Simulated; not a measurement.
# BGeO (quartet): PBE, r2SCAN, PBE0, B3LYP, wB97M-V, B2PLYP over vertical spin and charge gaps, cc-pVTZ, part 2 of 3

Gaussian basis; cc-pVTZ, all electrons in the functionals, frozen cores in the correlation of double hybrids and RPA.

**14. PBE0, charge 0, sextet**

File in.yaml:

```yaml
crystal:
  periodic: [false, false, false]
  atoms:
    - {symbol: B, position_ang: [0.000000, 0.000000, 1.790400]}
    - {symbol: Ge, position_ang: [0.000000, 0.000000, -0.084500]}
    - {symbol: O, position_ang: [0.000000, 0.000000, -1.705900]}
basis:
  gaussian: {orbitals: cc-pVTZ}
magnetization: {spin_polarized: true, initial_magnetization: 5}
hamiltonian: {xc: {name: PBE0}}
output: {forces: true, orbitals: {seedname: orbitals}}
```

The run is started by

```
dft run in.yaml --threads 2 --pin off --events-out ev --progress --plain --max-ram 24576MiB --backend cuda --devices 0, --max-vram 18GiB
```

The program printed (excerpt; [...] marks lines left out):

```text
Functional definition: PBE0
  name "PBE0"
  cite "Adamo & Barone, J. Chem. Phys. 110, 6158 (1999) doi:10.1063/1.478522"
  cite "Perdew, Burke & Ernzerhof, Phys. Rev. Lett. 77, 3865 (1996) doi:10.1103/PhysRevLett.77.3865"
  parent pbe
[...]
793 factors; their error is unknown
[...]
mean field -59222.69220023 eV, -2176.3937957759 hartree, gradient 9.3e-6 eV, S^2 8.754551; 2 other end points of the search recorded, 0 dependent functions left out
[...]
reference -59222.69222461 eV, -2176.3937966719 hartree; 25, 20 occupied and 78, 83 virtual orbitals, 793 factors
Total energy: -59222.69222461 eV, -2176.3937966719 hartree
Atom 0 at     0.000000     0.000000     1.790400 Å, force    -0.000000     0.000000     1.686453 eV/Å
Atom 1 at     0.000000     0.000000    -0.084500 Å, force    -0.000000    -0.000000     7.795905 eV/Å
Atom 2 at     0.000000     0.000000    -1.705900 Å, force    -0.000000     0.000000    -9.482358 eV/Å
Dipole moment:     0.000000    -0.000000     0.023715 e Å
```

Run time: 5.5 s. Hardware: 1 × H100 (card shared with other runs) with 2 threads of AMD EPYC 7R13, shared host; peak host memory 0.79 GiB.

From the report: ⟨S²⟩ of the determinant 8.755 (pure sextet: 8.75).

From charge 0, quartet: +118.3 kcal/mol.

Orbitals, density, ELF and potential are computed afterwards from the orbital file.

Frontier orbitals at PBE0/cc-pVTZ (alpha spin), with the share of their density that lies nearest to each atom:

```tsv
orbital	energy (eV)	lies on
HOMO-1	-6.91	B1 60 %; Ge2 33 %; O3 7 %
HOMO	-3.85	Ge2 41 %; B1 37 %; O3 22 %
LUMO	-1.62	B1 46 %; Ge2 43 %; O3 11 %
```

ELF in a plane through or near 3 of the atoms.

Ten even steps from '0' (0.00) to '9' (0.96):
```
0000000000001100000000000000
0000000000012211000000000000
0000000000013432111111000000
0000000111124543223332210000
0000001221125554334443321000
0000123543235554556555543100
0000246776433234677667765200
0001368998731112787558887410
0001478988834652683128998520
0001479814836573681958998520
0001479813836573681968998520
0001478988834762683018998520
0001368998732222787458887310
0000246776433334677667765200
0000123543235554556555543100
0000001211125554334443321000
0000000111124543223332210000
0000000000013432111111000000
0000000000012211000000000000
0000000000001100000000000000
```
The map spans 8.8 Å across and 5.2 Å up, centred on the molecule. Atoms in the plane (x, y in Å): B1 (1.8, 0.0), Ge2 (-0.1, 0.0), O3 (-1.7, 0.0).

log10 of the density (e/Å³) in the same plane.

Ten even steps from '0' (-4.0) to '9' (2.1):
```
0000000111222222222211110000
0000001122223333222222211100
0000112223333333333332222110
0001122333344444443333322111
0001223344444444444443332211
0002234444445555444444433221
0012344555555555555554443221
0013345666666666556555543322
0013456777668887666765544322
0013456787768997667876544322
0013456788768997667876544322
0013456777767887666665544322
0013345666666666566555543322
0012344555555555555554443221
0002234444445555444444433221
0001223334444444444443332211
0001122333344444443333322111
0000112223333333333332222110
0000001122223333222222211100
0000000111222222222211110000
```
The map spans 8.8 Å across and 5.2 Å up, centred on the molecule. Atoms in the plane (x, y in Å): B1 (1.8, 0.0), Ge2 (-0.1, 0.0), O3 (-1.7, 0.0).

On the surface of density 0.002 e/bohr³ the electrostatic potential runs from -0.67 to 1.19 V.

The spin density lies nearest to B1 47 %; O3 27 %; Ge2 27 %.

**15. PBE0, charge 1, triplet**

in.yaml, as its differences from that of step 14:

```diff
@@ -8,4 +8,5 @@
   gaussian: {orbitals: cc-pVTZ}
-magnetization: {spin_polarized: true, initial_magnetization: 5}
+total_charge: 1
+magnetization: {spin_polarized: true, initial_magnetization: 2}
 hamiltonian: {xc: {name: PBE0}}
-output: {forces: true, orbitals: {seedname: orbitals}}
+output: {orbitals: {seedname: orbitals}}
```

Launched as before.

The program printed (excerpt; [...] marks lines left out):

```text
Functional definition: PBE0
  name "PBE0"
  cite "Adamo & Barone, J. Chem. Phys. 110, 6158 (1999) doi:10.1063/1.478522"
  cite "Perdew, Burke & Ernzerhof, Phys. Rev. Lett. 77, 3865 (1996) doi:10.1103/PhysRevLett.77.3865"
  parent pbe
[...]
793 factors; their error is unknown
[...]
mean field -59218.36986083 eV, -2176.2349527328 hartree, gradient 4.6e-5 eV, S^2 2.010063; 2 other end points of the search recorded, 0 dependent functions left out
reference -59218.36988787 eV, -2176.2349537266 hartree; 23, 21 occupied and 80, 82 virtual orbitals, 793 factors
Total energy: -59218.36988787 eV, -2176.2349537266 hartree
```

Run time: 3.5 s. Hardware: 1 × H100 (card shared with other runs) with 2 threads of AMD EPYC 7R13, shared host; peak host memory 0.78 GiB.

From the report: ⟨S²⟩ of the determinant 2.010 (pure triplet: 2.00).

From charge 0, quartet: +218.0 kcal/mol.

**16. PBE0, charge 1, quintet**

in.yaml, as its differences from that of step 15:

```diff
@@ -9,3 +9,3 @@
 total_charge: 1
-magnetization: {spin_polarized: true, initial_magnetization: 2}
+magnetization: {spin_polarized: true, initial_magnetization: 4}
 hamiltonian: {xc: {name: PBE0}}
```

Launched as before.

The program printed (excerpt; [...] marks lines left out):

```text
Functional definition: PBE0
  name "PBE0"
  cite "Adamo & Barone, J. Chem. Phys. 110, 6158 (1999) doi:10.1063/1.478522"
  cite "Perdew, Burke & Ernzerhof, Phys. Rev. Lett. 77, 3865 (1996) doi:10.1103/PhysRevLett.77.3865"
  parent pbe
[...]
793 factors; their error is unknown
[...]
mean field -59216.65518392 eV, -2176.1719395185 hartree, gradient 2.1e-5 eV, S^2 6.006461; 0 other end points of the search recorded, 0 dependent functions left out
reference -59216.65521213 eV, -2176.1719405551 hartree; 24, 20 occupied and 79, 83 virtual orbitals, 793 factors
Total energy: -59216.65521213 eV, -2176.1719405551 hartree
```

Wall time 10 s (1 × H100 (card shared with other runs) with 2 threads of AMD EPYC 7R13, shared host); peak host memory 0.78 GiB.

From the report: ⟨S²⟩ of the determinant 6.006 (pure quintet: 6.00).

From charge 0, quartet: +257.5 kcal/mol.

The fields below are evaluated on a grid from the run's orbitals.

Frontier orbitals at PBE0/cc-pVTZ (alpha spin), with the share of their density that lies nearest to each atom:

```tsv
orbital	energy (eV)	lies on
HOMO-1	-13.68	B1 56 %; Ge2 39 %
HOMO	-13.53	B1 61 %; Ge2 33 %
LUMO	-8.27	Ge2 41 %; B1 39 %; O3 21 %
```

ELF in a plane through or near 3 of the atoms.

Ten even steps from ' ' (0.00) to '@' (0.96):
```
                                                        
                              ..                        
                          ::::::::........              
                        ..--==++==--::::::::..          
                        ::==++**++==----==--::..        
            ......      ::==++******++******++--..      
          ..--==--::::..::::--++##############++::      
        ..==**##**++==::..::..::####**++##%%%%**==      
        ::**%%%%****##--==**++::**##::..::%%%%##++..    
        --##%%%%..--%%--**++##--****  @@++##%%##**..    
      ..--##@@%%::--%%--**++##--****  @@++##%%##**..    
        ::**%%%%****##--==##**::**##..  ..%%%%##++..    
        ..==**##**++==::..::::::####**++**%%%%**==      
          ..--==--::::..::::--++############**++::      
            ......      ::==++******++******++--..      
                        ::==++**++==----==--::..        
                        ..--==++==--::::::::..          
                          ::::::::........              
                                                        
                                                        
```
The map spans 8.8 Å across and 5.2 Å up, centred on the molecule. Atoms in the plane (x, y in Å): B1 (1.8, 0.0), Ge2 (-0.1, 0.0), O3 (-1.7, 0.0).

On the surface of density 0.002 e/bohr³ the electrostatic potential runs from 4.16 V near O3 to 8.49 V near Ge2.

The spin density lies nearest to B1 49 %; O3 28 %; Ge2 23 %.

**17. B3LYP, charge 0, quartet**

in.yaml, as its differences from that of step 16:

```diff
@@ -8,5 +8,3 @@
   gaussian: {orbitals: cc-pVTZ}
-total_charge: 1
-magnetization: {spin_polarized: true, initial_magnetization: 4}
-hamiltonian: {xc: {name: PBE0}}
-output: {orbitals: {seedname: orbitals}}
+magnetization: {spin_polarized: true, initial_magnetization: 3}
+hamiltonian: {xc: {name: B3LYP}}
```

Launched as before.

The program printed (excerpt; [...] marks lines left out):

```text
Functional definition: B3LYP
  name "B3LYP"
  cite "Stephens, Devlin, Chabalowski & Frisch, J. Phys. Chem. 98, 11623 (1994) doi:10.1021/j100096a001"
  cite "Becke, Phys. Rev. A 38, 3098 (1988) doi:10.1103/PhysRevA.38.3098"
  cite "Lee, Yang & Parr, Phys. Rev. B 37, 785 (1988) doi:10.1103/PhysRevB.37.785"
  cite "Vosko, Wilk & Nusair, Can. J. Phys. 58, 1200 (1980) doi:10.1139/p80-159"
[...]
793 factors; their error is unknown
[...]
mean field -59239.22915208 eV, -2177.0015175473 hartree, gradient 2.1e-5 eV, S^2 3.757734; 0 other end points of the search recorded, 0 dependent functions left out
reference -59239.22934248 eV, -2177.0015245445 hartree; 24, 21 occupied and 79, 82 virtual orbitals, 793 factors
Total energy: -59239.22934248 eV, -2177.0015245445 hartree
```

Run time: 7.5 s. Hardware: 1 × H100 (card shared with other runs) with 2 threads of AMD EPYC 7R13, shared host; peak host memory 0.78 GiB.

From the report: ⟨S²⟩ of the determinant 3.758 (pure quartet: 3.75).

**18. B3LYP, charge 0, doublet**

in.yaml, as its differences from that of step 17:

```diff
@@ -8,3 +8,3 @@
   gaussian: {orbitals: cc-pVTZ}
-magnetization: {spin_polarized: true, initial_magnetization: 3}
+magnetization: {spin_polarized: true, initial_magnetization: 1}
 hamiltonian: {xc: {name: B3LYP}}
```

Launched as before.

The program printed (excerpt; [...] marks lines left out):

```text
Functional definition: B3LYP
  name "B3LYP"
  cite "Stephens, Devlin, Chabalowski & Frisch, J. Phys. Chem. 98, 11623 (1994) doi:10.1021/j100096a001"
  cite "Becke, Phys. Rev. A 38, 3098 (1988) doi:10.1103/PhysRevA.38.3098"
  cite "Lee, Yang & Parr, Phys. Rev. B 37, 785 (1988) doi:10.1103/PhysRevB.37.785"
  cite "Vosko, Wilk & Nusair, Can. J. Phys. 58, 1200 (1980) doi:10.1139/p80-159"
[...]
793 factors; their error is unknown
[...]
mean field -59239.16141211 eV, -2176.9990281493 hartree, gradient 2.7e-5 eV, S^2 1.312922; 6 other end points of the search recorded, 0 dependent functions left out
reference -59239.16160099 eV, -2176.9990350906 hartree; 23, 22 occupied and 80, 81 virtual orbitals, 793 factors
Total energy: -59239.16160099 eV, -2176.9990350906 hartree
```

It took 3.9 s on 1 × H100 (card shared with other runs) with 2 threads of AMD EPYC 7R13, shared host; peak host memory 0.78 GiB.

From the report: ⟨S²⟩ of the determinant 1.313 (pure doublet: 0.75). The determinant is far from a pure spin state, so its energy mixes those of several spin states (harmless only where they are near-degenerate, as at dissociation).

From charge 0, quartet: +1.6 kcal/mol.

**19. B3LYP, charge 0, sextet**

in.yaml, as its differences from that of step 18:

```diff
@@ -8,3 +8,3 @@
   gaussian: {orbitals: cc-pVTZ}
-magnetization: {spin_polarized: true, initial_magnetization: 1}
+magnetization: {spin_polarized: true, initial_magnetization: 5}
 hamiltonian: {xc: {name: B3LYP}}
```

The command is unchanged.

The program printed (excerpt; [...] marks lines left out):

```text
Functional definition: B3LYP
  name "B3LYP"
  cite "Stephens, Devlin, Chabalowski & Frisch, J. Phys. Chem. 98, 11623 (1994) doi:10.1021/j100096a001"
  cite "Becke, Phys. Rev. A 38, 3098 (1988) doi:10.1103/PhysRevA.38.3098"
  cite "Lee, Yang & Parr, Phys. Rev. B 37, 785 (1988) doi:10.1103/PhysRevB.37.785"
  cite "Vosko, Wilk & Nusair, Can. J. Phys. 58, 1200 (1980) doi:10.1139/p80-159"
[...]
793 factors; their error is unknown
[...]
mean field -59233.95435410 eV, -2176.8076722970 hartree, gradient 3.4e-5 eV, S^2 8.754611; 2 other end points of the search recorded, 0 dependent functions left out
reference -59233.95454131 eV, -2176.8076791766 hartree; 25, 20 occupied and 78, 83 virtual orbitals, 793 factors
Total energy: -59233.95454131 eV, -2176.8076791766 hartree
```

Wall time 3.6 s (1 × H100 (card shared with other runs) with 2 threads of AMD EPYC 7R13, shared host); peak host memory 0.78 GiB.

From the report: ⟨S²⟩ of the determinant 8.755 (pure sextet: 8.75).

From charge 0, quartet: +121.6 kcal/mol.

**20. B3LYP, charge 1, triplet**

in.yaml, as its differences from that of step 19:

```diff
@@ -8,3 +8,4 @@
   gaussian: {orbitals: cc-pVTZ}
-magnetization: {spin_polarized: true, initial_magnetization: 5}
+total_charge: 1
+magnetization: {spin_polarized: true, initial_magnetization: 2}
 hamiltonian: {xc: {name: B3LYP}}
```

Same command.

The program printed (excerpt; [...] marks lines left out):

```text
Functional definition: B3LYP
  name "B3LYP"
  cite "Stephens, Devlin, Chabalowski & Frisch, J. Phys. Chem. 98, 11623 (1994) doi:10.1021/j100096a001"
  cite "Becke, Phys. Rev. A 38, 3098 (1988) doi:10.1103/PhysRevA.38.3098"
  cite "Lee, Yang & Parr, Phys. Rev. B 37, 785 (1988) doi:10.1103/PhysRevB.37.785"
  cite "Vosko, Wilk & Nusair, Can. J. Phys. 58, 1200 (1980) doi:10.1139/p80-159"
[...]
793 factors; their error is unknown
[...]
mean field -59229.93004810 eV, -2176.6597817793 hartree, gradient 7.1e-5 eV, S^2 2.007124; 2 other end points of the search recorded, 0 dependent functions left out
reference -59229.93024483 eV, -2176.6597890090 hartree; 23, 21 occupied and 80, 82 virtual orbitals, 793 factors
Total energy: -59229.93024483 eV, -2176.6597890090 hartree
```

Wall time 4.1 s (1 × H100 (card shared with other runs) with 2 threads of AMD EPYC 7R13, shared host); peak host memory 0.78 GiB.

From the report: ⟨S²⟩ of the determinant 2.007 (pure triplet: 2.00).

From charge 0, quartet: +214.4 kcal/mol.

**21. B3LYP, charge 1, quintet**

in.yaml, as its differences from that of step 20:

```diff
@@ -9,3 +9,3 @@
 total_charge: 1
-magnetization: {spin_polarized: true, initial_magnetization: 2}
+magnetization: {spin_polarized: true, initial_magnetization: 4}
 hamiltonian: {xc: {name: B3LYP}}
```

Same command.

The program printed (excerpt; [...] marks lines left out):

```text
Functional definition: B3LYP
  name "B3LYP"
  cite "Stephens, Devlin, Chabalowski & Frisch, J. Phys. Chem. 98, 11623 (1994) doi:10.1021/j100096a001"
  cite "Becke, Phys. Rev. A 38, 3098 (1988) doi:10.1103/PhysRevA.38.3098"
  cite "Lee, Yang & Parr, Phys. Rev. B 37, 785 (1988) doi:10.1103/PhysRevB.37.785"
  cite "Vosko, Wilk & Nusair, Can. J. Phys. 58, 1200 (1980) doi:10.1139/p80-159"
[...]
793 factors; their error is unknown
[...]
mean field -59227.92279054 eV, -2176.5860164242 hartree, gradient 3.0e-5 eV, S^2 6.005624; 2 other end points of the search recorded, 0 dependent functions left out
reference -59227.92298457 eV, -2176.5860235549 hartree; 24, 20 occupied and 79, 83 virtual orbitals, 793 factors
Total energy: -59227.92298457 eV, -2176.5860235549 hartree
```

Run time: 3.4 s. Hardware: 1 × H100 (card shared with other runs) with 2 threads of AMD EPYC 7R13, shared host; peak host memory 0.78 GiB.

From the report: ⟨S²⟩ of the determinant 6.006 (pure quintet: 6.00).

From charge 0, quartet: +260.7 kcal/mol.

**22. wB97M-V, charge 0, quartet**

in.yaml, as its differences from that of step 21:

```diff
@@ -8,4 +8,4 @@
   gaussian: {orbitals: cc-pVTZ}
-total_charge: 1
-magnetization: {spin_polarized: true, initial_magnetization: 4}
-hamiltonian: {xc: {name: B3LYP}}
+magnetization: {spin_polarized: true, initial_magnetization: 3}
+hamiltonian: {xc: {name: wB97M-V}}
+output: {orbitals: {seedname: orbitals}}
```

Launched as before.

The program printed (excerpt; [...] marks lines left out):

```text
Functional definition: wB97M-V
  name "wB97M-V"
  cite "Mardirossian & Head-Gordon, J. Chem. Phys. 144, 214110 (2016) doi:10.1063/1.4952647"
  cite "Becke, J. Chem. Phys. 107, 8554 (1997) doi:10.1063/1.475007"
  cite "Vydrov & Van Voorhis, J. Chem. Phys. 133, 244103 (2010) doi:10.1063/1.3521275"
  # Of w^i u^j: cxij and so on, Table III.
[...]
  gx(w, u) = 1 - cx + cx01*u + cx10*w
[...]
      + integral(e_c_pw_mod_opposite_spin*gos(b97_w_opposite, b97_u_opposite)) + vv10(b, c)
786 factors; their error is unknown
136 factors; integrals over basis functions are off by at most 1.2e-4 eV
[...]
mean field -59233.91826080 eV, -2176.8063458925 hartree, gradient 5.1e-5 eV, S^2 3.759688; 0 other end points of the search recorded, 0 dependent functions left out
reference -59233.91829585 eV, -2176.8063471806 hartree; 24, 21 occupied and 79, 82 virtual orbitals, 786 factors
Total energy: -59233.91829585 eV, -2176.8063471806 hartree
```

Run time: 12 s. Hardware: 1 × H100 (card shared with other runs) with 2 threads of AMD EPYC 7R13, shared host; peak host memory 0.85 GiB.

From the report: ⟨S²⟩ of the determinant 3.760 (pure quartet: 3.75).

**23. wB97M-V, charge 0, doublet**

in.yaml, as its differences from that of step 22:

```diff
@@ -8,3 +8,3 @@
   gaussian: {orbitals: cc-pVTZ}
-magnetization: {spin_polarized: true, initial_magnetization: 3}
+magnetization: {spin_polarized: true, initial_magnetization: 1}
 hamiltonian: {xc: {name: wB97M-V}}
```

Same command.

The program printed (excerpt; [...] marks lines left out):

```text
Functional definition: wB97M-V
  name "wB97M-V"
  cite "Mardirossian & Head-Gordon, J. Chem. Phys. 144, 214110 (2016) doi:10.1063/1.4952647"
  cite "Becke, J. Chem. Phys. 107, 8554 (1997) doi:10.1063/1.475007"
  cite "Vydrov & Van Voorhis, J. Chem. Phys. 133, 244103 (2010) doi:10.1063/1.3521275"
  # Of w^i u^j: cxij and so on, Table III.
[...]
  gx(w, u) = 1 - cx + cx01*u + cx10*w
[...]
      + integral(e_c_pw_mod_opposite_spin*gos(b97_w_opposite, b97_u_opposite)) + vv10(b, c)
786 factors; their error is unknown
136 factors; integrals over basis functions are off by at most 1.2e-4 eV
[...]
mean field -59233.71114586 eV, -2176.7987345590 hartree, gradient 3.1e-6 eV, S^2 0.959412; 7 other end points of the search recorded, 0 dependent functions left out
reference -59233.71118169 eV, -2176.7987358756 hartree; 23, 22 occupied and 80, 81 virtual orbitals, 786 factors
Total energy: -59233.71118169 eV, -2176.7987358756 hartree
```

Run time: 8 s. Hardware: 1 × H100 (card shared with other runs) with 2 threads of AMD EPYC 7R13, shared host; peak host memory 0.87 GiB.

From the report: ⟨S²⟩ of the determinant 0.959 (pure doublet: 0.75).

From charge 0, quartet: +4.8 kcal/mol.

**24. wB97M-V, charge 0, sextet**

in.yaml, as its differences from that of step 23:

```diff
@@ -8,4 +8,4 @@
   gaussian: {orbitals: cc-pVTZ}
-magnetization: {spin_polarized: true, initial_magnetization: 1}
+magnetization: {spin_polarized: true, initial_magnetization: 5}
 hamiltonian: {xc: {name: wB97M-V}}
-output: {orbitals: {seedname: orbitals}}
+output: {forces: true, orbitals: {seedname: orbitals}}
```

Launched as before.

The program printed:

```text
Functional definition: wB97M-V
  name "wB97M-V"
  cite "Mardirossian & Head-Gordon, J. Chem. Phys. 144, 214110 (2016) doi:10.1063/1.4952647"
  cite "Becke, J. Chem. Phys. 107, 8554 (1997) doi:10.1063/1.475007"
  cite "Vydrov & Van Voorhis, J. Chem. Phys. 133, 244103 (2010) doi:10.1063/1.3521275"
  # Of w^i u^j: cxij and so on, Table III.
  parameter omega = 0.3/bohr
  parameter cx = 0.15
  parameter cx01 = 1.007
  parameter cx10 = 0.259
  parameter css00 = 0.443
  parameter css04 = -1.437
  parameter css10 = -4.535
  parameter css20 = -3.390
  parameter css43 = 4.278
  parameter cos00 = 1.000
  parameter cos10 = 1.358
  parameter cos20 = 2.924
  parameter cos21 = -8.812
  parameter cos60 = -1.390
  parameter cos61 = 9.142
  parameter b = 6.0
  parameter c = 0.01
  gx(w, u) = 1 - cx + cx01*u + cx10*w
  gss(w, u) = css00 + css04*u^4 + css10*w + css20*w^2 + css43*w^4*u^3
  gos(w, u) = cos00 + cos10*w + (cos20 + cos21*u)*w^2 + (cos60 + cos61*u)*w^6
  exchange = spin_sum(e_x_unif_sr(omega)*gx(b97_w, b97_u_x)) + cx*exact_x_sr(omega) + exact_x_lr(omega)
  correlation = spin_sum(e_c_pw_mod_same_spin*gss(b97_w, b97_u_same))
      + integral(e_c_pw_mod_opposite_spin*gos(b97_w_opposite, b97_u_opposite)) + vv10(b, c)
786 factors; their error is unknown
136 factors; integrals over basis functions are off by at most 1.2e-4 eV
mean field evaluation 1: about -59227.3270 eV, gradient 1.7e1 eV
mean field evaluation 2: about -59227.8536 eV, gradient 1.4e1 eV
mean field evaluation 4: about -59228.5591 eV, gradient 1.1e0 eV
mean field evaluation 8: about -59228.7113 eV, gradient 1.8e-1 eV
mean field evaluation 16: about -59228.7117 eV, gradient 1.9e-4 eV
mean field evaluation 32: about -59228.7117 eV, gradient 9.9e-6 eV
mean field -59228.71170408 eV, -2176.6150084623 hartree, gradient 9.9e-6 eV, S^2 8.755200; 2 other end points of the search recorded, 0 dependent functions left out
the calculation of the forces begins
reference -59228.71173632 eV, -2176.6150096471 hartree; 25, 20 occupied and 78, 83 virtual orbitals, 786 factors
Total energy: -59228.71173632 eV, -2176.6150096471 hartree
Atom 0 at     0.000000     0.000000     1.790400 Å, force     0.000000    -0.000000     1.484407 eV/Å
Atom 1 at     0.000000     0.000000    -0.084500 Å, force     0.000000     0.000000     8.161092 eV/Å
Atom 2 at     0.000000     0.000000    -1.705900 Å, force    -0.000000     0.000000    -9.645499 eV/Å
Dipole moment:     0.000000    -0.000000     0.029121 e Å
```

It took 11 s on 1 × H100 (card shared with other runs) with 2 threads of AMD EPYC 7R13, shared host; peak host memory 0.87 GiB.

From the report: ⟨S²⟩ of the determinant 8.755 (pure sextet: 8.75).

From charge 0, quartet: +120.1 kcal/mol.

(Continued in part 3 of 3.)
